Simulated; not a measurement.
**C4H9FOSi: single points with varied inputs**

Aim: run C4H9FOSi under a spread of inputs, and see what each costs and gives.

Computed with an electronic-structure code, Gaussian basis. Level: the settings change from run to run.

1 further run of the same task is left out (it didn't finish). Runs told in other sessions of the task aren't counted.

**1. The molecule**

An earlier PBE0-D4 in a triple-zeta def2 set relaxation fixed the geometry.

16 atoms, charge 0, spin multiplicity 1.

Atoms are counted from 1 here; the program's logs count them from 0.

Bond lengths: C1–C2 1.518 Å, C1–H8 1.092 Å, C1–H9 1.092 Å, C1–H10 1.092 Å, C2–C3 1.520 Å, C2–C4 1.520 Å, C2–O5 1.439 Å, C3–H11 1.092 Å, C3–H12 1.091 Å, C3–H13 1.092 Å, C4–H14 1.092 Å, C4–H15 1.091 Å, C4–H16 1.092 Å, O5–Si6 1.621 Å, Si6–F7 1.626 Å. Angles: C2–C1–H8 110.4°, C2–C1–H9 110.5°, C2–C1–H10 110.4°, H8–C1–H9 108.6°, H8–C1–H10 108.4°, H9–C1–H10 108.6°, C1–C2–C3 110.9°, C1–C2–C4 110.9°, C1–C2–O5 106.0°, C3–C2–C4 111.2°, C3–C2–O5 108.9°, C4–C2–O5 108.9°, C2–C3–H11 110.2°, C2–C3–H12 110.8°, C2–C3–H13 110.3°, H11–C3–H12 108.4°, H11–C3–H13 108.2°, H12–C3–H13 108.9° and more.

**2. B3LYP5/aug-cc-pVTZ**

Set apart from the defaults: atoms shaken by 0.15 Å.

Input file in.yaml:

```yaml
crystal:
  periodic: [false, false, false]
  atoms:
    - {symbol: C, position_ang: [-0.894617, -1.296045, -1.079170]}
    - {symbol: C, position_ang: [-0.229804, -0.278815, -0.099614]}
    - {symbol: C, position_ang: [1.541079, 0.089262, -0.321002]}
    - {symbol: C, position_ang: [-0.550389, -0.638025, 0.959914]}
    - {symbol: O, position_ang: [-0.667305, 0.987744, -0.348105]}
    - {symbol: Si, position_ang: [-1.010315, 2.473707, -0.085150]}
    - {symbol: F, position_ang: [0.186167, 2.685958, 0.844401]}
    - {symbol: H, position_ang: [-0.542375, -0.745104, -2.185109]}
    - {symbol: H, position_ang: [0.225395, -1.952033, -0.725524]}
    - {symbol: H, position_ang: [-1.674425, -1.547567, -0.814085]}
    - {symbol: H, position_ang: [1.982418, -0.652956, -0.054456]}
    - {symbol: H, position_ang: [1.724870, 0.881752, -0.016752]}
    - {symbol: H, position_ang: [1.603341, 0.449707, -1.210318]}
    - {symbol: H, position_ang: [-1.478085, -0.971175, 1.692504]}
    - {symbol: H, position_ang: [-0.141627, 0.328292, 2.008856]}
    - {symbol: H, position_ang: [0.204108, -0.984834, 1.553817]}
basis:
  gaussian: {orbitals: aug-cc-pVTZ}
hamiltonian: {xc: {name: B3LYP5}}
output: {forces: true}
```

Run with:

```
$ dft run in.yaml --threads 4 --pin off --events-out ev --progress --plain --max-ram 11315MiB
```

The log of the run, shortened:

```text
Functional definition: B3LYP5
  name "B3LYP5"
  cite "Stephens, Devlin, Chabalowski & Frisch, J. Phys. Chem. 98, 11623 (1994) doi:10.1021/j100096a001"
  cite "Becke, Phys. Rev. A 38, 3098 (1988) doi:10.1103/PhysRevA.38.3098"
  cite "Lee, Yang & Parr, Phys. Rev. B 37, 785 (1988) doi:10.1103/PhysRevB.37.785"
  cite "Vosko, Wilk & Nusair, Can. J. Phys. 58, 1200 (1980) doi:10.1139/p80-159"
[...]
2135 factors; their error is unknown
[...]
mean field -16922.76542178 eV, -621.9001585880 hartree, gradient 1.6e-5 eV, S^2 0.000000; 0 other end points of the search recorded, 0 dependent functions left out
[...]
reference -16922.76577879 eV, -621.9001717080 hartree; 32, 32 occupied and 501, 501 virtual orbitals, 2135 factors
Total energy: -16922.76577879 eV, -621.9001717080 hartree
Atom 0 at    -0.894617    -1.296045    -1.079170 Å, force    21.537896     5.552730    -6.703084 eV/Å
Atom 1 at    -0.229804    -0.278815    -0.099614 Å, force     6.351008     7.711505   -19.867927 eV/Å
Atom 2 at     1.541079     0.089262    -0.321002 Å, force   -11.061385    -6.323219    -3.415250 eV/Å
Atom 3 at    -0.550389    -0.638025     0.959914 Å, force    -5.904982    -4.371592    28.045702 eV/Å
Atom 4 at    -0.667305     0.987744    -0.348105 Å, force    -2.365315    -0.026057    -3.092614 eV/Å
Atom 5 at    -1.010315     2.473707    -0.085150 Å, force    -3.112845     1.737565    -1.750110 eV/Å
Atom 6 at     0.186167     2.685958     0.844401 Å, force     3.380534     2.032457     3.077641 eV/Å
Atom 7 at    -0.542375    -0.745104    -2.185109 Å, force    -1.958137    -2.316800     2.831888 eV/Å
Atom 8 at     0.225395    -1.952033    -0.725524 Å, force    -4.020978    -0.044803    -2.054265 eV/Å
Atom 9 at    -1.674425    -1.547567    -0.814085 Å, force   -13.729294    -4.783411     3.992829 eV/Å
Atom 10 at     1.982418    -0.652956    -0.054456 Å, force     5.733261    -8.305140     2.757178 eV/Å
Atom 11 at     1.724870     0.881752    -0.016752 Å, force     2.575405    12.330412     7.644877 eV/Å
Atom 12 at     1.603341     0.449707    -1.210318 Å, force     0.364665     0.245246    -6.919177 eV/Å
Atom 13 at    -1.478085    -0.971175     1.692504 Å, force     1.277975     0.681055    -3.291966 eV/Å
Atom 14 at    -0.141627     0.328292     2.008856 Å, force    -1.253404    -1.192461    -2.358950 eV/Å
Atom 15 at     0.204108    -0.984834     1.553817 Å, force     2.185597    -2.927488     1.103229 eV/Å
Dipole moment:     0.058990    -0.388796     0.008771 e Å
```

Run time: 26 s. Hardware: 4 threads of Arm Neoverse V2, shared host; peak memory 3.9 GiB.

Largest force 28.992 eV/Å, dipole 1.89 D.

**3. r2SCAN0/6-31++G****

Set apart from the defaults: D3(BJ) with three-body dispersion, the search for lower states set to off.

Input file in.yaml:

```yaml
crystal:
  periodic: [false, false, false]
  atoms:
    - {symbol: C, position_ang: [-0.585665, -1.200787, -1.063398]}
    - {symbol: C, position_ang: [-0.119482, -0.081206, -0.150381]}
    - {symbol: C, position_ang: [1.352651, 0.224158, -0.375928]}
    - {symbol: C, position_ang: [-0.392931, -0.420686, 1.306076]}
    - {symbol: O, position_ang: [-0.895884, 1.075242, -0.512788]}
    - {symbol: Si, position_ang: [-1.067219, 2.631659, -0.093721]}
    - {symbol: F, position_ang: [0.011511, 2.837649, 1.105150]}
    - {symbol: H, position_ang: [-0.419451, -0.933134, -2.108513]}
    - {symbol: H, position_ang: [-0.038973, -2.121635, -0.849077]}
    - {symbol: H, position_ang: [-1.651574, -1.388301, -0.921236]}
    - {symbol: H, position_ang: [1.957613, -0.659794, -0.162083]}
    - {symbol: H, position_ang: [1.685250, 1.034224, 0.274905]}
    - {symbol: H, position_ang: [1.524699, 0.512794, -1.415059]}
    - {symbol: H, position_ang: [-1.460584, -0.590006, 1.461499]}
    - {symbol: H, position_ang: [-0.064892, 0.387669, 1.961332]}
    - {symbol: H, position_ang: [0.141931, -1.330547, 1.587420]}
basis:
  gaussian: {orbitals: "6-31++G**"}
hamiltonian: {xc: {name: r2SCAN0}, dispersion: d3bjatm}
scf: {lower_state_search: off}
output: {forces: true}
```

Same command.

The log of the run, shortened:

```text
Functional definition: r2SCAN0
  name "r2SCAN0"
  cite "Bursch, Neugebauer, Ehlert & Grimme, J. Chem. Phys. 156, 134105 (2022) doi:10.1063/5.0086040"
  cite "Furness, Kaplan, Ning, Perdew & Sun, J. Phys. Chem. Lett. 11, 8208 (2020) doi:10.1021/acs.jpclett.0c02405"
  cite "Furness, Kaplan, Ning, Perdew & Sun, J. Phys. Chem. Lett. 11, 9248 (2020) doi:10.1021/acs.jpclett.0c03077"
  parent r2scan
[...]
1695 factors; integrals over basis functions are off by at most 1.2e-3 eV
[...]
mean field -16932.13656086 eV, -622.2445415971 hartree, gradient 4.6e-6 eV, S^2 0.000000; 0 other end points of the search recorded, 0 dependent functions left out
[...]
reference -16932.13659050 eV, -622.2445426863 hartree; 32, 32 occupied and 159, 159 virtual orbitals, 1695 factors
Total energy: -16932.27348813 eV, -622.2495735816 hartree
[...]
Atom 8 at    -0.038973    -2.121635    -0.849077 Å, force    -0.026311     0.061247    -0.003845 eV/Å
Atom 9 at    -1.651574    -1.388301    -0.921236 Å, force     0.064799     0.020474    -0.008191 eV/Å
Atom 10 at     1.957613    -0.659794    -0.162083 Å, force    -0.043205     0.051070    -0.009061 eV/Å
Atom 11 at     1.685250     1.034224     0.274905 Å, force    -0.021330    -0.041984    -0.030917 eV/Å
Atom 12 at     1.524699     0.512794    -1.415059 Å, force    -0.014673    -0.017663     0.059634 eV/Å
Atom 13 at    -1.460584    -0.590006     1.461499 Å, force     0.061550     0.010496    -0.013810 eV/Å
Atom 14 at    -0.064892     0.387669     1.961332 Å, force    -0.014476    -0.039449    -0.037524 eV/Å
Atom 15 at     0.141931    -1.330547     1.587420 Å, force    -0.028081     0.056646    -0.023534 eV/Å
Dipole moment:     0.121116    -0.419241    -0.035088 e Å
Checks for a lower state left out: stability, starts, cluster_reference, orbital_swaps, neighbouring_geometries, increment
```

Wall time 4.9 s (4 threads of Arm Neoverse V2, shared host); peak memory 0.54 GiB.

Largest force 0.553 eV/Å, dipole 2.10 D.

**4. wPBEh/def2-mTZVPP**

Set apart from the defaults: charge +1, multiplicity 2, high accuracy.

in.yaml: that of step 3 with these lines changed.

```diff
@@ -20,5 +20,7 @@
 basis:
-  gaussian: {orbitals: "6-31++G**"}
-hamiltonian: {xc: {name: r2SCAN0}, dispersion: d3bjatm}
-scf: {lower_state_search: off}
+  gaussian: {orbitals: def2-mTZVPP}
+total_charge: 1
+magnetization: {spin_polarized: true, initial_magnetization: 1}
+hamiltonian: {xc: {name: wPBEh}}
+accuracy: high
 output: {forces: true}
```

Same command.

The log of the run, shortened:

```text
Functional definition: wPBEh
  name "wPBEh"
  cite "Heyd, Scuseria & Ernzerhof, J. Chem. Phys. 118, 8207 (2003) doi:10.1063/1.1564060"
  cite "Krukau, Vydrov, Izmaylov & Scuseria, J. Chem. Phys. 125, 224106 (2006) doi:10.1063/1.2404663"
  cite "Heyd & Scuseria, J. Chem. Phys. 120, 7274 (2004) doi:10.1063/1.1668634"
  cite "Ernzerhof & Perdew, J. Chem. Phys. 109, 3313 (1998) doi:10.1063/1.476928"
  cite "Perdew, Burke & Ernzerhof, Phys. Rev. Lett. 77, 3865 (1996) doi:10.1103/PhysRevLett.77.3865"
  parent pbe
[...]
4325 factors; integrals over basis functions are off by at most 1.8e-8 eV
130 factors; integrals over basis functions are off by at most 1.9e-9 eV
[...]
mean field -16920.51392128 eV, -621.8174174706 hartree, gradient 7.9e-8 eV, S^2 0.755546; 6 other end points of the search recorded, 0 dependent functions left out
[...]
Atom 6 at     0.011511     2.837649     1.105150 Å, force    -1.372584     0.767885    -1.130438 eV/Å
Atom 7 at    -0.419451    -0.933134    -2.108513 Å, force     0.014318    -0.045360    -0.012881 eV/Å
Atom 8 at    -0.038973    -2.121635    -0.849077 Å, force     0.087486     0.114625     0.134716 eV/Å
Atom 9 at    -1.651574    -1.388301    -0.921236 Å, force     0.004688    -0.048937    -0.003611 eV/Å
Atom 10 at     1.957613    -0.659794    -0.162083 Å, force    -0.040304     0.041442     0.035983 eV/Å
Atom 11 at     1.685250     1.034224     0.274905 Å, force     0.107190     0.013790     0.112690 eV/Å
Atom 12 at     1.524699     0.512794    -1.415059 Å, force     0.054492    -0.034568    -0.028261 eV/Å
Atom 13 at    -1.460584    -0.590006     1.461499 Å, force    -0.012260    -0.059226     0.036058 eV/Å
Atom 14 at    -0.064892     0.387669     1.961332 Å, force     0.103666     0.012471     0.116146 eV/Å
Atom 15 at     0.141931    -1.330547     1.587420 Å, force     0.017500     0.062792    -0.019590 eV/Å
Dipole moment:    -0.470186     0.688709    -0.223961 e Å
```

It took 27 s on 4 threads of Arm Neoverse V2, shared host; peak memory 1.7 GiB.

Largest force 4.005 eV/Å, ⟨S²⟩ 0.756.

**5. B3LYP5/def2-TZVP**

Options: multiplicity 3, coordinates scaled by 0.92, the search for lower states set to light.

Input file in.yaml:

```yaml
crystal:
  periodic: [false, false, false]
  atoms:
    - {symbol: C, position_ang: [-0.538812, -1.104724, -0.978326]}
    - {symbol: C, position_ang: [-0.109923, -0.074710, -0.138350]}
    - {symbol: C, position_ang: [1.244438, 0.206225, -0.345853]}
    - {symbol: C, position_ang: [-0.361496, -0.387031, 1.201590]}
    - {symbol: O, position_ang: [-0.824213, 0.989223, -0.471765]}
    - {symbol: Si, position_ang: [-0.981841, 2.421126, -0.086223]}
    - {symbol: F, position_ang: [0.010590, 2.610637, 1.016738]}
    - {symbol: H, position_ang: [-0.385895, -0.858483, -1.939832]}
    - {symbol: H, position_ang: [-0.035855, -1.951904, -0.781151]}
    - {symbol: H, position_ang: [-1.519448, -1.277237, -0.847537]}
    - {symbol: H, position_ang: [1.801004, -0.607011, -0.149117]}
    - {symbol: H, position_ang: [1.550430, 0.951486, 0.252912]}
    - {symbol: H, position_ang: [1.402723, 0.471770, -1.301854]}
    - {symbol: H, position_ang: [-1.343737, -0.542805, 1.344579]}
    - {symbol: H, position_ang: [-0.059701, 0.356655, 1.804425]}
    - {symbol: H, position_ang: [0.130577, -1.224103, 1.460426]}
basis:
  gaussian: {orbitals: def2-TZVP}
magnetization: {spin_polarized: true, initial_magnetization: 2}
hamiltonian: {xc: {name: B3LYP5}}
scf: {lower_state_search: light}
output: {forces: true}
```

The command is unchanged.

The log of the run, shortened:

```text
Functional definition: B3LYP5
  name "B3LYP5"
  cite "Stephens, Devlin, Chabalowski & Frisch, J. Phys. Chem. 98, 11623 (1994) doi:10.1021/j100096a001"
  cite "Becke, Phys. Rev. A 38, 3098 (1988) doi:10.1103/PhysRevA.38.3098"
  cite "Lee, Yang & Parr, Phys. Rev. B 37, 785 (1988) doi:10.1103/PhysRevB.37.785"
  cite "Vosko, Wilk & Nusair, Can. J. Phys. 58, 1200 (1980) doi:10.1139/p80-159"
[...]
1684 factors; their error is unknown
[...]
mean field -16930.23652915 eV, -622.1747167200 hartree, gradient 5.0e-5 eV, S^2 2.001394; 0 other end points of the search recorded, 0 dependent functions left out
[...]
reference -16930.23681703 eV, -622.1747272993 hartree; 33, 31 occupied and 244, 246 virtual orbitals, 1684 factors
Total energy: -16930.23681703 eV, -622.1747272993 hartree
Atom 0 at    -0.538812    -1.104724    -0.978326 Å, force    -0.288966    -1.373984    -0.826600 eV/Å
[...]
Atom 6 at     0.010590     2.610637     1.016738 Å, force     3.494638     1.886366     4.351320 eV/Å
Atom 7 at    -0.385895    -0.858483    -1.939832 Å, force     0.517957     0.799330    -3.649666 eV/Å
Atom 8 at    -0.035855    -1.951904    -0.781151 Å, force     1.772526    -3.260550     0.589471 eV/Å
Atom 9 at    -1.519448    -1.277237    -0.847537 Å, force    -3.675795    -0.749926     0.391423 eV/Å
Atom 10 at     1.801004    -0.607011    -0.149117 Å, force     2.228626    -2.919648     0.702275 eV/Å
Atom 11 at     1.550430     0.951486     0.252912 Å, force     1.344027     2.745853     2.153992 eV/Å
Atom 12 at     1.402723     0.471770    -1.301854 Å, force     0.748758     1.019674    -3.546179 eV/Å
Atom 13 at    -1.343737    -0.542805     1.344579 Å, force    -3.650781    -0.605560     0.693154 eV/Å
Atom 14 at    -0.059701     0.356655     1.804425 Å, force     1.070189     2.644567     2.418021 eV/Å
Atom 15 at     0.130577    -1.224103     1.460426 Å, force     1.770117    -3.089115     1.144058 eV/Å
Dipole moment:     0.073775    -0.310100    -0.042361 e Å
```

Wall time 10 s (4 threads of Arm Neoverse V2, shared host); peak memory 1.2 GiB.

Largest force 6.387 eV/Å, dipole 1.54 D, ⟨S²⟩ 2.001.

**6. RPBE/6-31G**

Options: multiplicity 3, restricted open-shell orbitals, atoms shaken by 0.08 Å, density fitting with cc-pVTZ-jkfit.

Input file in.yaml:

```yaml
crystal:
  periodic: [false, false, false]
  atoms:
    - {symbol: C, position_ang: [-0.528923, -1.217167, -1.081439]}
    - {symbol: C, position_ang: [-0.108069, -0.063520, -0.100833]}
    - {symbol: C, position_ang: [1.321425, 0.160221, -0.413604]}
    - {symbol: C, position_ang: [-0.351151, -0.321992, 1.171101]}
    - {symbol: O, position_ang: [-0.880205, 1.061350, -0.520833]}
    - {symbol: Si, position_ang: [-1.143897, 2.576387, -0.141799]}
    - {symbol: F, position_ang: [0.029123, 2.832559, 1.173275]}
    - {symbol: H, position_ang: [-0.348877, -0.963161, -2.255443]}
    - {symbol: H, position_ang: [0.035365, -2.114383, -0.839660]}
    - {symbol: H, position_ang: [-1.737113, -1.307459, -0.930352]}
    - {symbol: H, position_ang: [1.950464, -0.555424, -0.191377]}
    - {symbol: H, position_ang: [1.565053, 0.920759, 0.215960]}
    - {symbol: H, position_ang: [1.519268, 0.545506, -1.144379]}
    - {symbol: H, position_ang: [-1.586929, -0.404763, 1.429009]}
    - {symbol: H, position_ang: [-0.165614, 0.364028, 2.039151]}
    - {symbol: H, position_ang: [-0.021405, -1.428049, 1.642651]}
basis:
  gaussian: {orbitals: 6-31G, fitting: {mean_field: cc-pVTZ-jkfit}}
magnetization: {spin_polarized: false, initial_magnetization: 2}
hamiltonian: {xc: {name: RPBE}}
output: {forces: true}
```

Launched as before.

The log of the run, shortened:

```text
Functional definition: RPBE
  name "RPBE"
  cite "Hammer, Hansen & Nørskov, Phys. Rev. B 59, 7413 (1999) doi:10.1103/PhysRevB.59.7413"
  cite "Perdew, Burke & Ernzerhof, Phys. Rev. Lett. 77, 3865 (1996) doi:10.1103/PhysRevLett.77.3865"
[...]
865 factors; integrals over basis functions are off by at most 5.8e-3 eV
[...]
mean field -16925.59182061 eV, -622.0040268291 hartree, gradient 9.1e-6 eV, S^2 2.000000; 6 other end points of the search recorded, 0 dependent functions left out
[...]
reference -16925.59185499 eV, -622.0040280928 hartree; 33, 31 occupied and 52, 54 virtual orbitals, 865 factors
Total energy: -16925.59185499 eV, -622.0040280928 hartree
Atom 0 at    -0.528923    -1.217167    -1.081439 Å, force    -3.240668     0.830671    -1.875919 eV/Å
Atom 1 at    -0.108069    -0.063520    -0.100833 Å, force     1.451943    -0.630986    -9.092945 eV/Å
[...]
Atom 6 at     0.029123     2.832559     1.173275 Å, force    -0.238826     0.667755     0.012706 eV/Å
Atom 7 at    -0.348877    -0.963161    -2.255443 Å, force    -0.299744    -0.261943     2.675792 eV/Å
Atom 8 at     0.035365    -2.114383    -0.839660 Å, force    -0.112848    -0.605377     0.124699 eV/Å
Atom 9 at    -1.737113    -1.307459    -0.930352 Å, force     2.641561    -0.403378    -0.494800 eV/Å
Atom 10 at     1.950464    -0.555424    -0.191377 Å, force     3.132110    -4.588498     1.144111 eV/Å
Atom 11 at     1.565053     0.920759     0.215960 Å, force     1.292431     2.688535     2.855014 eV/Å
Atom 12 at     1.519268     0.545506    -1.144379 Å, force     3.310679     7.002232   -16.294480 eV/Å
Atom 13 at    -1.586929    -0.404763     1.429009 Å, force     2.535863    -0.095538    -1.102569 eV/Å
Atom 14 at    -0.165614     0.364028     2.039151 Å, force     0.942431     0.230876    -1.058040 eV/Å
Atom 15 at    -0.021405    -1.428049     1.642651 Å, force    -0.355763     2.523278    -1.489318 eV/Å
Dipole moment:    -0.023684    -0.235235    -0.127386 e Å
```

It took 3.8 s on 4 threads of Arm Neoverse V2, shared host.

Largest force 18.042 eV/Å, dipole 1.29 D.

**7. r2SCAN50/x2c-TZVPPall**

Options: charge +1, multiplicity 2, a grid of angular degree 47, a point charge of 2.00 e beside it, D3(BJ) with three-body dispersion, high accuracy, the search for lower states set to off.

Input file in.yaml:

```yaml
crystal:
  periodic: [false, false, false]
  atoms:
    - {symbol: C, position_ang: [-0.585665, -1.200787, -1.063398]}
    - {symbol: C, position_ang: [-0.119482, -0.081206, -0.150381]}
    - {symbol: C, position_ang: [1.352651, 0.224158, -0.375928]}
    - {symbol: C, position_ang: [-0.392931, -0.420686, 1.306076]}
    - {symbol: O, position_ang: [-0.895884, 1.075242, -0.512788]}
    - {symbol: Si, position_ang: [-1.067219, 2.631659, -0.093721]}
    - {symbol: F, position_ang: [0.011511, 2.837649, 1.105150]}
    - {symbol: H, position_ang: [-0.419451, -0.933134, -2.108513]}
    - {symbol: H, position_ang: [-0.038973, -2.121635, -0.849077]}
    - {symbol: H, position_ang: [-1.651574, -1.388301, -0.921236]}
    - {symbol: H, position_ang: [1.957613, -0.659794, -0.162083]}
    - {symbol: H, position_ang: [1.685250, 1.034224, 0.274905]}
    - {symbol: H, position_ang: [1.524699, 0.512794, -1.415059]}
    - {symbol: H, position_ang: [-1.460584, -0.590006, 1.461499]}
    - {symbol: H, position_ang: [-0.064892, 0.387669, 1.961332]}
    - {symbol: H, position_ang: [0.141931, -1.330547, 1.587420]}
basis:
  gaussian: {orbitals: x2c-TZVPPall, final_grid: {core_spheres: 20, valence_spheres: 16, degree: 47}, point_charges: [{charge: 2.00, position_ang: [6.099, 0.531, -0.728]}]}
total_charge: 1
magnetization: {spin_polarized: true, initial_magnetization: 1}
hamiltonian: {xc: {name: r2SCAN50}, dispersion: d3bjatm}
accuracy: high
scf: {lower_state_search: off}
output: {forces: true}
```

The command is unchanged.

The log of the run, shortened:

```text
Functional definition: r2SCAN50
  name "r2SCAN50"
  cite "Bursch, Neugebauer, Ehlert & Grimme, J. Chem. Phys. 156, 134105 (2022) doi:10.1063/5.0086040"
  cite "Furness, Kaplan, Ning, Perdew & Sun, J. Phys. Chem. Lett. 11, 8208 (2020) doi:10.1021/acs.jpclett.0c02405"
  cite "Furness, Kaplan, Ning, Perdew & Sun, J. Phys. Chem. Lett. 11, 9248 (2020) doi:10.1021/acs.jpclett.0c03077"
  parent r2scan
[...]
6372 factors; integrals over basis functions are off by at most 3.5e-8 eV
[...]
mean field -16943.58030699 eV, -622.6650915105 hartree, gradient 8.6e-8 eV, S^2 0.755669; 0 other end points of the search recorded, 0 dependent functions left out
[...]
reference -16943.58030905 eV, -622.6650915864 hartree; 32, 31 occupied and 322, 323 virtual orbitals, 6372 factors
Total energy: -16943.73126363 eV, -622.6706390650 hartree
Relativity: scalar
[...]
Atom 8 at    -0.038973    -2.121635    -0.849077 Å, force    -0.173533     0.360479     0.034192 eV/Å
Atom 9 at    -1.651574    -1.388301    -0.921236 Å, force     0.389706     0.028390    -0.035744 eV/Å
Atom 10 at     1.957613    -0.659794    -0.162083 Å, force    -0.397725     0.137594     0.004488 eV/Å
Atom 11 at     1.685250     1.034224     0.274905 Å, force    -0.105205    -0.149818    -0.038648 eV/Å
Atom 12 at     1.524699     0.512794    -1.415059 Å, force    -0.114167    -0.100132     0.188680 eV/Å
Atom 13 at    -1.460584    -0.590006     1.461499 Å, force     0.377437    -0.008784    -0.050338 eV/Å
Atom 14 at    -0.064892     0.387669     1.961332 Å, force    -0.067861    -0.245900    -0.089702 eV/Å
Atom 15 at     0.141931    -1.330547     1.587420 Å, force    -0.208628     0.314400    -0.148732 eV/Å
Dipole moment:    -1.046867     0.928737    -0.182305 e Å
Checks for a lower state left out: stability, starts, cluster_reference, orbital_swaps, neighbouring_geometries, increment
```

Run time: 66 s. Hardware: 4 threads of Arm Neoverse V2, shared host; peak memory 4.5 GiB.

Largest force 5.381 eV/Å, ⟨S²⟩ 0.756.

[end of part 1 of 2]
